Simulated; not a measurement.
# WGe (triplet): B3LYP, wB97M-V, B2PLYP over vertical spin and charge gaps, def2-QZVPP

How well do these functionals follow the top wave-function level for WGe (triplet) over vertical spin and charge gaps?

Computed with an electronic-structure code, Gaussian basis. Level: def2-QZVPP, all electrons in the functionals, frozen cores in the correlation of double hybrids and RPA.

The runs, in order: B3LYP, wB97M-V, B2PLYP, at charge 0, triplet; charge 0, singlet; charge 0, quintet; charge 1, doublet; charge 1, quartet (not every functional at every point).

11 further runs of the same task are left out: 1 that didn't finish, 10 set aside as unsound or not needed.

## Step 1: The system

The geometry is a PBE0/def2-TZVP stationary point (not a proven minimum). No spin-orbit coupling is included. Elements past krypton take def2 core potentials. The filled d shell of Ge may be among the frozen orbitals whatever the setting's name suggests; the logs give the count.

2 atoms, charge 0, spin multiplicity 3.

Atoms are counted from 1 here; the program's logs count them from 0.

Bond lengths: W1–Ge2 2.331 Å.

Geometry (Å):

```xyz
2

W     0.0000    0.0000    0.0000
Ge    0.0000    0.0000    2.3310
```

No dispersion term is added; wB97M-V holds VV10 nonlocal correlation. B3LYP takes the VWN-RPA correlation.

The geometry shown and the zero of energy belong to the point charge 0, triplet. The yardstick, RCCSD(T), and other wave-function levels (R restricted, U unrestricted, valence and pair active spaces) come from earlier runs.

## Step 2: B3LYP, charge 0, triplet

The input, in.yaml:

```yaml
crystal:
  periodic: [false, false, false]
  atoms:
    - {symbol: W, position_ang: [0.000000, 0.000000, 0.000000]}
    - {symbol: Ge, position_ang: [0.000000, 0.000000, 2.331010]}
basis:
  gaussian: {orbitals: "def2-QZVPP.json"}
magnetization: {spin_polarized: true, initial_magnetization: 2}
hamiltonian: {xc: {name: B3LYP}}
```

Command:

```
$ dft run in.yaml --threads 2 --pin off --events-out ev --progress --plain --max-ram 24576MiB --backend cuda --devices 0, --max-vram 18GiB
```

The log of the run:

```text
Functional definition: B3LYP
  name "B3LYP"
  cite "Stephens, Devlin, Chabalowski & Frisch, J. Phys. Chem. 98, 11623 (1994) doi:10.1021/j100096a001"
  cite "Becke, Phys. Rev. A 38, 3098 (1988) doi:10.1103/PhysRevA.38.3098"
  cite "Lee, Yang & Parr, Phys. Rev. B 37, 785 (1988) doi:10.1103/PhysRevB.37.785"
  cite "Vosko, Wilk & Nusair, Can. J. Phys. 58, 1200 (1980) doi:10.1139/p80-159"
  parameter a0 = 0.2
  parameter ax = 0.72
  parameter ac = 0.81
  exchange = (1 - a0 - ax)*slater_x + ax*b88_x + a0*exact_x
  correlation = (1 - ac)*vwn_rpa_c + ac*lyp_c
1004 factors; their error is unknown
mean field evaluation 1: about -58339.9367 eV, gradient 2.4e1 eV
mean field evaluation 2: about -58336.6567 eV, gradient 3.5e1 eV
mean field evaluation 4: about -58341.7700 eV, gradient 1.2e1 eV
mean field evaluation 8: about -58342.6337 eV, gradient 2.4e-1 eV
mean field evaluation 16: about -58342.7662 eV, gradient 3.7e-3 eV
mean field evaluation 32: about -58342.7674 eV, gradient 4.0e-2 eV
mean field evaluation 64: about -58342.4097 eV, gradient 4.4e0 eV
mean field -58342.76766153 eV, -2144.0571654131 hartree, gradient 8.9e-6 eV, S^2 2.309424; 7 other end points of the search recorded, 0 dependent functions left out
reference -58342.76783416 eV, -2144.0571717571 hartree; 24, 22 occupied and 146, 148 virtual orbitals, 1004 factors
Total energy: -58342.76783416 eV, -2144.0571717571 hartree
```

It took 31 s on 1 × H100 (card shared with other runs) with 2 threads of AMD EPYC 7R13, shared host; peak host memory 0.84 GiB.

From the report: ⟨S²⟩ of the determinant 2.309 (pure triplet: 2.00).

## Step 3: B3LYP, charge 0, singlet

Changes to in.yaml since step 2:

```diff
@@ -7,3 +7,3 @@
   gaussian: {orbitals: "def2-QZVPP.json"}
-magnetization: {spin_polarized: true, initial_magnetization: 2}
+magnetization: {spin_polarized: true, initial_magnetization: 0}
 hamiltonian: {xc: {name: B3LYP}}
```

Launched as before.

The log of the run:

```text
Functional definition: B3LYP
  name "B3LYP"
  cite "Stephens, Devlin, Chabalowski & Frisch, J. Phys. Chem. 98, 11623 (1994) doi:10.1021/j100096a001"
  cite "Becke, Phys. Rev. A 38, 3098 (1988) doi:10.1103/PhysRevA.38.3098"
  cite "Lee, Yang & Parr, Phys. Rev. B 37, 785 (1988) doi:10.1103/PhysRevB.37.785"
  cite "Vosko, Wilk & Nusair, Can. J. Phys. 58, 1200 (1980) doi:10.1139/p80-159"
  parameter a0 = 0.2
  parameter ax = 0.72
  parameter ac = 0.81
  exchange = (1 - a0 - ax)*slater_x + ax*b88_x + a0*exact_x
  correlation = (1 - ac)*vwn_rpa_c + ac*lyp_c
1004 factors; their error is unknown
mean field evaluation 1: about -58339.4426 eV, gradient 2.3e1 eV
mean field evaluation 2: about -58334.8375 eV, gradient 3.6e1 eV
mean field evaluation 4: about -58341.3851 eV, gradient 7.0e0 eV
mean field evaluation 8: about -58341.7901 eV, gradient 2.7e-1 eV
mean field evaluation 16: about -58341.7901 eV, gradient 4.0e-4 eV
mean field evaluation 32: about -58342.4088 eV, gradient 1.4e0 eV
mean field evaluation 64: about -58341.7901 eV, gradient 4.5e-4 eV
mean field evaluation 96: about -58342.3212 eV, gradient 6.3e-4 eV
mean field evaluation 128: about -58342.4935 eV, gradient 7.4e-1 eV
mean field evaluation 160: about -58342.0161 eV, gradient 3.8e0 eV
mean field -58342.51834738 eV, -2144.0480032871 hartree, gradient 8.8e-6 eV, S^2 1.261474; 19 other end points of the search recorded, 0 dependent functions left out
reference -58342.51852043 eV, -2144.0480096463 hartree; 23, 23 occupied and 147, 147 virtual orbitals, 1004 factors
Total energy: -58342.51852043 eV, -2144.0480096463 hartree
```

Wall time 21 s (1 × H100 (card shared with other runs) with 2 threads of AMD EPYC 7R13, shared host); peak host memory 0.85 GiB.

From the report: ⟨S²⟩ of the determinant 1.261 (pure singlet: 0.00). The determinant is far from a pure spin state, so its energy mixes those of several spin states (harmless only where they are near-degenerate, as at dissociation).

From charge 0, triplet: +5.7 kcal/mol.

## Step 4: B3LYP, charge 0, quintet

Changes to in.yaml since step 3:

```diff
@@ -7,3 +7,3 @@
   gaussian: {orbitals: "def2-QZVPP.json"}
-magnetization: {spin_polarized: true, initial_magnetization: 0}
+magnetization: {spin_polarized: true, initial_magnetization: 4}
 hamiltonian: {xc: {name: B3LYP}}
```

Launched as before.

The log of the run:

```text
Functional definition: B3LYP
  name "B3LYP"
  cite "Stephens, Devlin, Chabalowski & Frisch, J. Phys. Chem. 98, 11623 (1994) doi:10.1021/j100096a001"
  cite "Becke, Phys. Rev. A 38, 3098 (1988) doi:10.1103/PhysRevA.38.3098"
  cite "Lee, Yang & Parr, Phys. Rev. B 37, 785 (1988) doi:10.1103/PhysRevB.37.785"
  cite "Vosko, Wilk & Nusair, Can. J. Phys. 58, 1200 (1980) doi:10.1139/p80-159"
  parameter a0 = 0.2
  parameter ax = 0.72
  parameter ac = 0.81
  exchange = (1 - a0 - ax)*slater_x + ax*b88_x + a0*exact_x
  correlation = (1 - ac)*vwn_rpa_c + ac*lyp_c
1004 factors; their error is unknown
mean field evaluation 1: about -58340.1085 eV, gradient 2.4e1 eV
mean field evaluation 2: about -58328.7432 eV, gradient 4.9e1 eV
mean field evaluation 4: about -58342.7680 eV, gradient 2.9e0 eV
mean field evaluation 8: about -58342.8624 eV, gradient 2.3e-1 eV
mean field evaluation 16: about -58342.9891 eV, gradient 1.1e-3 eV
mean field evaluation 32: about -58342.9891 eV, gradient 1.1e-4 eV
mean field -58342.98910026 eV, -2144.0653031362 hartree, gradient 2.1e-5 eV, S^2 6.191497; 6 other end points of the search recorded, 0 dependent functions left out
reference -58342.98927635 eV, -2144.0653096072 hartree; 25, 21 occupied and 145, 149 virtual orbitals, 1004 factors
Total energy: -58342.98927635 eV, -2144.0653096072 hartree
```

It took 7 s on 1 × H100 (card shared with other runs) with 2 threads of AMD EPYC 7R13, shared host; peak host memory 0.82 GiB.

From the report: ⟨S²⟩ of the determinant 6.191 (pure quintet: 6.00).

From charge 0, triplet: -5.1 kcal/mol.

## Step 5: B3LYP, charge 1, doublet

Changes to in.yaml since step 4:

```diff
@@ -7,3 +7,4 @@
   gaussian: {orbitals: "def2-QZVPP.json"}
-magnetization: {spin_polarized: true, initial_magnetization: 4}
+total_charge: 1
+magnetization: {spin_polarized: true, initial_magnetization: 1}
 hamiltonian: {xc: {name: B3LYP}}
```

The command is unchanged.

The log of the run:

```text
Functional definition: B3LYP
  name "B3LYP"
  cite "Stephens, Devlin, Chabalowski & Frisch, J. Phys. Chem. 98, 11623 (1994) doi:10.1021/j100096a001"
  cite "Becke, Phys. Rev. A 38, 3098 (1988) doi:10.1103/PhysRevA.38.3098"
  cite "Lee, Yang & Parr, Phys. Rev. B 37, 785 (1988) doi:10.1103/PhysRevB.37.785"
  cite "Vosko, Wilk & Nusair, Can. J. Phys. 58, 1200 (1980) doi:10.1139/p80-159"
  parameter a0 = 0.2
  parameter ax = 0.72
  parameter ac = 0.81
  exchange = (1 - a0 - ax)*slater_x + ax*b88_x + a0*exact_x
  correlation = (1 - ac)*vwn_rpa_c + ac*lyp_c
1004 factors; their error is unknown
mean field evaluation 1: about -58324.5958 eV, gradient 4.5e1 eV
mean field evaluation 2: about -58243.5924 eV, gradient 1.0e2 eV
mean field evaluation 4: about -58334.3437 eV, gradient 8.6e0 eV
mean field evaluation 8: about -58334.6651 eV, gradient 1.5e0 eV
mean field evaluation 16: about -58334.8290 eV, gradient 2.6e-2 eV
mean field evaluation 32: about -58334.8428 eV, gradient 4.8e-1 eV
mean field evaluation 64: about -58306.0684 eV, gradient 4.9e2 eV
mean field evaluation 96: about -58334.8291 eV, gradient 1.9e-4 eV
mean field evaluation 128: about -58334.6306 eV, gradient 7.6e-1 eV
mean field evaluation 160: about -58334.8291 eV, gradient 5.9e-6 eV
mean field evaluation 192: about -58334.9399 eV, gradient 2.2e-6 eV
mean field evaluation 224: about -58334.8291 eV, gradient 4.1e-4 eV
mean field evaluation 256: about -58334.7786 eV, gradient 4.1e0 eV
mean field evaluation 288: about -58334.9583 eV, gradient 5.6e-2 eV
mean field -58334.96050779 eV, -2143.7702578048 hartree, gradient 7.5e-6 eV, S^2 2.103876; 22 other end points of the search recorded, 0 dependent functions left out
reference -58334.96069792 eV, -2143.7702647919 hartree; 23, 22 occupied and 147, 148 virtual orbitals, 1004 factors
Total energy: -58334.96069792 eV, -2143.7702647919 hartree
```

It took 19 s on 1 × H100 (card shared with other runs) with 2 threads of AMD EPYC 7R13, shared host; peak host memory 0.85 GiB.

From the report: ⟨S²⟩ of the determinant 2.104 (pure doublet: 0.75). The determinant is far from a pure spin state, so its energy mixes those of several spin states (harmless only where they are near-degenerate, as at dissociation).

From charge 0, triplet: +180.0 kcal/mol.

## Step 6: B3LYP, charge 1, quartet

Changes to in.yaml since step 5:

```diff
@@ -8,3 +8,3 @@
 total_charge: 1
-magnetization: {spin_polarized: true, initial_magnetization: 1}
+magnetization: {spin_polarized: true, initial_magnetization: 3}
 hamiltonian: {xc: {name: B3LYP}}
```

The command is unchanged.

The log of the run:

```text
Functional definition: B3LYP
  name "B3LYP"
  cite "Stephens, Devlin, Chabalowski & Frisch, J. Phys. Chem. 98, 11623 (1994) doi:10.1021/j100096a001"
  cite "Becke, Phys. Rev. A 38, 3098 (1988) doi:10.1103/PhysRevA.38.3098"
  cite "Lee, Yang & Parr, Phys. Rev. B 37, 785 (1988) doi:10.1103/PhysRevB.37.785"
  cite "Vosko, Wilk & Nusair, Can. J. Phys. 58, 1200 (1980) doi:10.1139/p80-159"
  parameter a0 = 0.2
  parameter ax = 0.72
  parameter ac = 0.81
  exchange = (1 - a0 - ax)*slater_x + ax*b88_x + a0*exact_x
  correlation = (1 - ac)*vwn_rpa_c + ac*lyp_c
1004 factors; their error is unknown
mean field evaluation 1: about -58320.6847 eV, gradient 5.2e1 eV
mean field evaluation 2: about -58206.5471 eV, gradient 1.1e2 eV
mean field evaluation 4: about -58333.7117 eV, gradient 9.1e0 eV
mean field evaluation 8: about -58334.3349 eV, gradient 5.9e-1 eV
mean field evaluation 16: about -58334.6271 eV, gradient 6.8e0 eV
mean field evaluation 32: about -58335.3394 eV, gradient 2.3e-5 eV
mean field evaluation 64: about -58334.9759 eV, gradient 5.2e-1 eV
mean field evaluation 96: about -58335.1313 eV, gradient 4.5e0 eV
mean field -58335.33941322 eV, -2143.7841823225 hartree, gradient 1.4e-5 eV, S^2 4.148222; 14 other end points of the search recorded, 0 dependent functions left out
reference -58335.33960264 eV, -2143.7841892838 hartree; 24, 21 occupied and 146, 149 virtual orbitals, 1004 factors
Total energy: -58335.33960264 eV, -2143.7841892838 hartree
```

It took 29 s on 1 × H100 (card shared with other runs) with 2 threads of AMD EPYC 7R13, shared host; peak host memory 0.85 GiB.

From the report: ⟨S²⟩ of the determinant 4.148 (pure quartet: 3.75).

From charge 0, triplet: +171.3 kcal/mol.

## Step 7: wB97M-V, charge 0, triplet

The input, in.yaml:

```yaml
crystal:
  periodic: [false, false, false]
  atoms:
    - {symbol: W, position_ang: [0.000000, 0.000000, 0.000000]}
    - {symbol: Ge, position_ang: [0.000000, 0.000000, 2.331010]}
basis:
  gaussian: {orbitals: "def2-QZVPP.json"}
magnetization: {spin_polarized: true, initial_magnetization: 2}
hamiltonian: {xc: {name: wB97M-V}}
output: {orbitals: {seedname: orbitals}}
```

Same command.

The log of the run:

```text
Functional definition: wB97M-V
  name "wB97M-V"
  cite "Mardirossian & Head-Gordon, J. Chem. Phys. 144, 214110 (2016) doi:10.1063/1.4952647"
  cite "Becke, J. Chem. Phys. 107, 8554 (1997) doi:10.1063/1.475007"
  cite "Vydrov & Van Voorhis, J. Chem. Phys. 133, 244103 (2010) doi:10.1063/1.3521275"
  # Of w^i u^j: cxij and so on, Table III.
  parameter omega = 0.3/bohr
  parameter cx = 0.15
  parameter cx01 = 1.007
  parameter cx10 = 0.259
  parameter css00 = 0.443
  parameter css04 = -1.437
  parameter css10 = -4.535
  parameter css20 = -3.390
  parameter css43 = 4.278
  parameter cos00 = 1.000
  parameter cos10 = 1.358
  parameter cos20 = 2.924
  parameter cos21 = -8.812
  parameter cos60 = -1.390
  parameter cos61 = 9.142
  parameter b = 6.0
  parameter c = 0.01
  gx(w, u) = 1 - cx + cx01*u + cx10*w
  gss(w, u) = css00 + css04*u^4 + css10*w + css20*w^2 + css43*w^4*u^3
  gos(w, u) = cos00 + cos10*w + (cos20 + cos21*u)*w^2 + (cos60 + cos61*u)*w^6
  exchange = spin_sum(e_x_unif_sr(omega)*gx(b97_w, b97_u_x)) + cx*exact_x_sr(omega) + exact_x_lr(omega)
  correlation = spin_sum(e_c_pw_mod_same_spin*gss(b97_w, b97_u_same))
      + integral(e_c_pw_mod_opposite_spin*gos(b97_w_opposite, b97_u_opposite)) + vv10(b, c)
970 factors; their error is unknown
170 factors; integrals over basis functions are off by at most 3.8e-4 eV
mean field evaluation 1: about -58333.5751 eV, gradient 1.5e1 eV
mean field evaluation 2: about -58333.9483 eV, gradient 1.2e1 eV
mean field evaluation 4: about -58334.4223 eV, gradient 1.8e0 eV
mean field evaluation 8: about -58334.5397 eV, gradient 5.0e-1 eV
mean field evaluation 16: about -58334.7219 eV, gradient 5.2e-2 eV
mean field evaluation 32: about -58334.7221 eV, gradient 3.5e-5 eV
mean field evaluation 64: about -58333.8489 eV, gradient 9.2e-1 eV
mean field evaluation 96: about -58334.3059 eV, gradient 4.8e-2 eV
mean field evaluation 128: about -58334.4988 eV, gradient 8.9e-2 eV
mean field evaluation 160: about -58334.3064 eV, gradient 7.9e-3 eV
mean field evaluation 192: about -58334.7031 eV, gradient 8.1e-1 eV
mean field -58334.72213162 eV, -2143.7614976423 hartree, gradient 8.8e-6 eV, S^2 2.605277; 8 other end points of the search recorded, 0 dependent functions left out
reference -58334.72216782 eV, -2143.7614989727 hartree; 24, 22 occupied and 146, 148 virtual orbitals, 970 factors
Total energy: -58334.72216782 eV, -2143.7614989727 hartree
```

Wall time 37 s (1 × H100 (card shared with other runs) with 2 threads of AMD EPYC 7R13, shared host); peak host memory 0.98 GiB.

From the report: ⟨S²⟩ of the determinant 2.605 (pure triplet: 2.00). The determinant is far from a pure spin state, so its energy mixes those of several spin states (harmless only where they are near-degenerate, as at dissociation).

## Step 8: wB97M-V, charge 0, singlet

Changes to in.yaml since step 7:

```diff
@@ -7,3 +7,3 @@
   gaussian: {orbitals: "def2-QZVPP.json"}
-magnetization: {spin_polarized: true, initial_magnetization: 2}
+magnetization: {spin_polarized: true, initial_magnetization: 0}
 hamiltonian: {xc: {name: wB97M-V}}
```

The command is unchanged.

The log of the run:

```text
Functional definition: wB97M-V
  name "wB97M-V"
  cite "Mardirossian & Head-Gordon, J. Chem. Phys. 144, 214110 (2016) doi:10.1063/1.4952647"
  cite "Becke, J. Chem. Phys. 107, 8554 (1997) doi:10.1063/1.475007"
  cite "Vydrov & Van Voorhis, J. Chem. Phys. 133, 244103 (2010) doi:10.1063/1.3521275"
  # Of w^i u^j: cxij and so on, Table III.
  parameter omega = 0.3/bohr
  parameter cx = 0.15
  parameter cx01 = 1.007
  parameter cx10 = 0.259
  parameter css00 = 0.443
  parameter css04 = -1.437
  parameter css10 = -4.535
  parameter css20 = -3.390
  parameter css43 = 4.278
  parameter cos00 = 1.000
  parameter cos10 = 1.358
  parameter cos20 = 2.924
  parameter cos21 = -8.812
  parameter cos60 = -1.390
  parameter cos61 = 9.142
  parameter b = 6.0
  parameter c = 0.01
  gx(w, u) = 1 - cx + cx01*u + cx10*w
  gss(w, u) = css00 + css04*u^4 + css10*w + css20*w^2 + css43*w^4*u^3
  gos(w, u) = cos00 + cos10*w + (cos20 + cos21*u)*w^2 + (cos60 + cos61*u)*w^6
  exchange = spin_sum(e_x_unif_sr(omega)*gx(b97_w, b97_u_x)) + cx*exact_x_sr(omega) + exact_x_lr(omega)
  correlation = spin_sum(e_c_pw_mod_same_spin*gss(b97_w, b97_u_same))
      + integral(e_c_pw_mod_opposite_spin*gos(b97_w_opposite, b97_u_opposite)) + vv10(b, c)
970 factors; their error is unknown
170 factors; integrals over basis functions are off by at most 3.8e-4 eV
mean field evaluation 1: about -58332.4595 eV, gradient 1.8e1 eV
mean field evaluation 2: about -58332.2328 eV, gradient 1.8e1 eV
mean field evaluation 4: about -58333.6645 eV, gradient 2.3e0 eV
mean field evaluation 8: about -58333.7000 eV, gradient 5.9e-2 eV
mean field evaluation 16: about -58333.7925 eV, gradient 8.9e-4 eV
mean field evaluation 32: about -58333.8360 eV, gradient 8.5e-1 eV
mean field evaluation 64: about -58334.3311 eV, gradient 3.8e-4 eV
mean field evaluation 96: about -58334.1181 eV, gradient 1.7e0 eV
mean field evaluation 128: about -58334.3041 eV, gradient 4.0e-1 eV
mean field evaluation 160: about -58334.2503 eV, gradient 9.4e-1 eV
mean field -58334.33584424 eV, -2143.7473018430 hartree, gradient 7.2e-6 eV, S^2 1.350183; 17 other end points of the search recorded, 0 dependent functions left out
reference -58334.33588097 eV, -2143.7473031926 hartree; 23, 23 occupied and 147, 147 virtual orbitals, 970 factors
Total energy: -58334.33588097 eV, -2143.7473031926 hartree
```

Run time: 76 s. Hardware: 1 × H100 (card shared with other runs) with 2 threads of AMD EPYC 7R13, shared host; peak host memory 0.99 GiB.

From the report: ⟨S²⟩ of the determinant 1.350 (pure singlet: 0.00). The determinant is far from a pure spin state, so its energy mixes those of several spin states (harmless only where they are near-degenerate, as at dissociation).

From charge 0, triplet: +8.9 kcal/mol.

## Step 9: wB97M-V, charge 0, quintet

Changes to in.yaml since step 8:

```diff
@@ -7,3 +7,3 @@
   gaussian: {orbitals: "def2-QZVPP.json"}
-magnetization: {spin_polarized: true, initial_magnetization: 0}
+magnetization: {spin_polarized: true, initial_magnetization: 4}
 hamiltonian: {xc: {name: wB97M-V}}
```

The command is unchanged.

The log of the run:

```text
Functional definition: wB97M-V
  name "wB97M-V"
  cite "Mardirossian & Head-Gordon, J. Chem. Phys. 144, 214110 (2016) doi:10.1063/1.4952647"
  cite "Becke, J. Chem. Phys. 107, 8554 (1997) doi:10.1063/1.475007"
  cite "Vydrov & Van Voorhis, J. Chem. Phys. 133, 244103 (2010) doi:10.1063/1.3521275"
  # Of w^i u^j: cxij and so on, Table III.
  parameter omega = 0.3/bohr
  parameter cx = 0.15
  parameter cx01 = 1.007
  parameter cx10 = 0.259
  parameter css00 = 0.443
  parameter css04 = -1.437
  parameter css10 = -4.535
  parameter css20 = -3.390
  parameter css43 = 4.278
  parameter cos00 = 1.000
  parameter cos10 = 1.358
  parameter cos20 = 2.924
  parameter cos21 = -8.812
  parameter cos60 = -1.390
  parameter cos61 = 9.142
  parameter b = 6.0
  parameter c = 0.01
  gx(w, u) = 1 - cx + cx01*u + cx10*w
  gss(w, u) = css00 + css04*u^4 + css10*w + css20*w^2 + css43*w^4*u^3
  gos(w, u) = cos00 + cos10*w + (cos20 + cos21*u)*w^2 + (cos60 + cos61*u)*w^6
  exchange = spin_sum(e_x_unif_sr(omega)*gx(b97_w, b97_u_x)) + cx*exact_x_sr(omega) + exact_x_lr(omega)
  correlation = spin_sum(e_c_pw_mod_same_spin*gss(b97_w, b97_u_same))
      + integral(e_c_pw_mod_opposite_spin*gos(b97_w_opposite, b97_u_opposite)) + vv10(b, c)
970 factors; their error is unknown
170 factors; integrals over basis functions are off by at most 3.8e-4 eV
mean field evaluation 1: about -58333.5084 eV, gradient 1.7e1 eV
mean field evaluation 2: about -58332.5994 eV, gradient 2.2e1 eV
mean field evaluation 4: about -58334.8464 eV, gradient 1.6e0 eV
mean field evaluation 8: about -58335.0496 eV, gradient 3.9e-1 eV
mean field evaluation 16: about -58335.1621 eV, gradient 1.2e-2 eV
mean field evaluation 32: about -58335.1621 eV, gradient 2.4e-5 eV
mean field -58335.16214654 eV, -2143.7776678922 hartree, gradient 2.4e-5 eV, S^2 6.384048; 5 other end points of the search recorded, 0 dependent functions left out
reference -58335.16218343 eV, -2143.7776692479 hartree; 25, 21 occupied and 145, 149 virtual orbitals, 970 factors
Total energy: -58335.16218343 eV, -2143.7776692479 hartree
```

It took 9.5 s on 1 × H100 (card shared with other runs) with 2 threads of AMD EPYC 7R13, shared host; peak host memory 0.98 GiB.

From the report: ⟨S²⟩ of the determinant 6.384 (pure quintet: 6.00).

From charge 0, triplet: -10.1 kcal/mol.

(Part 1 of 2 ends here.)
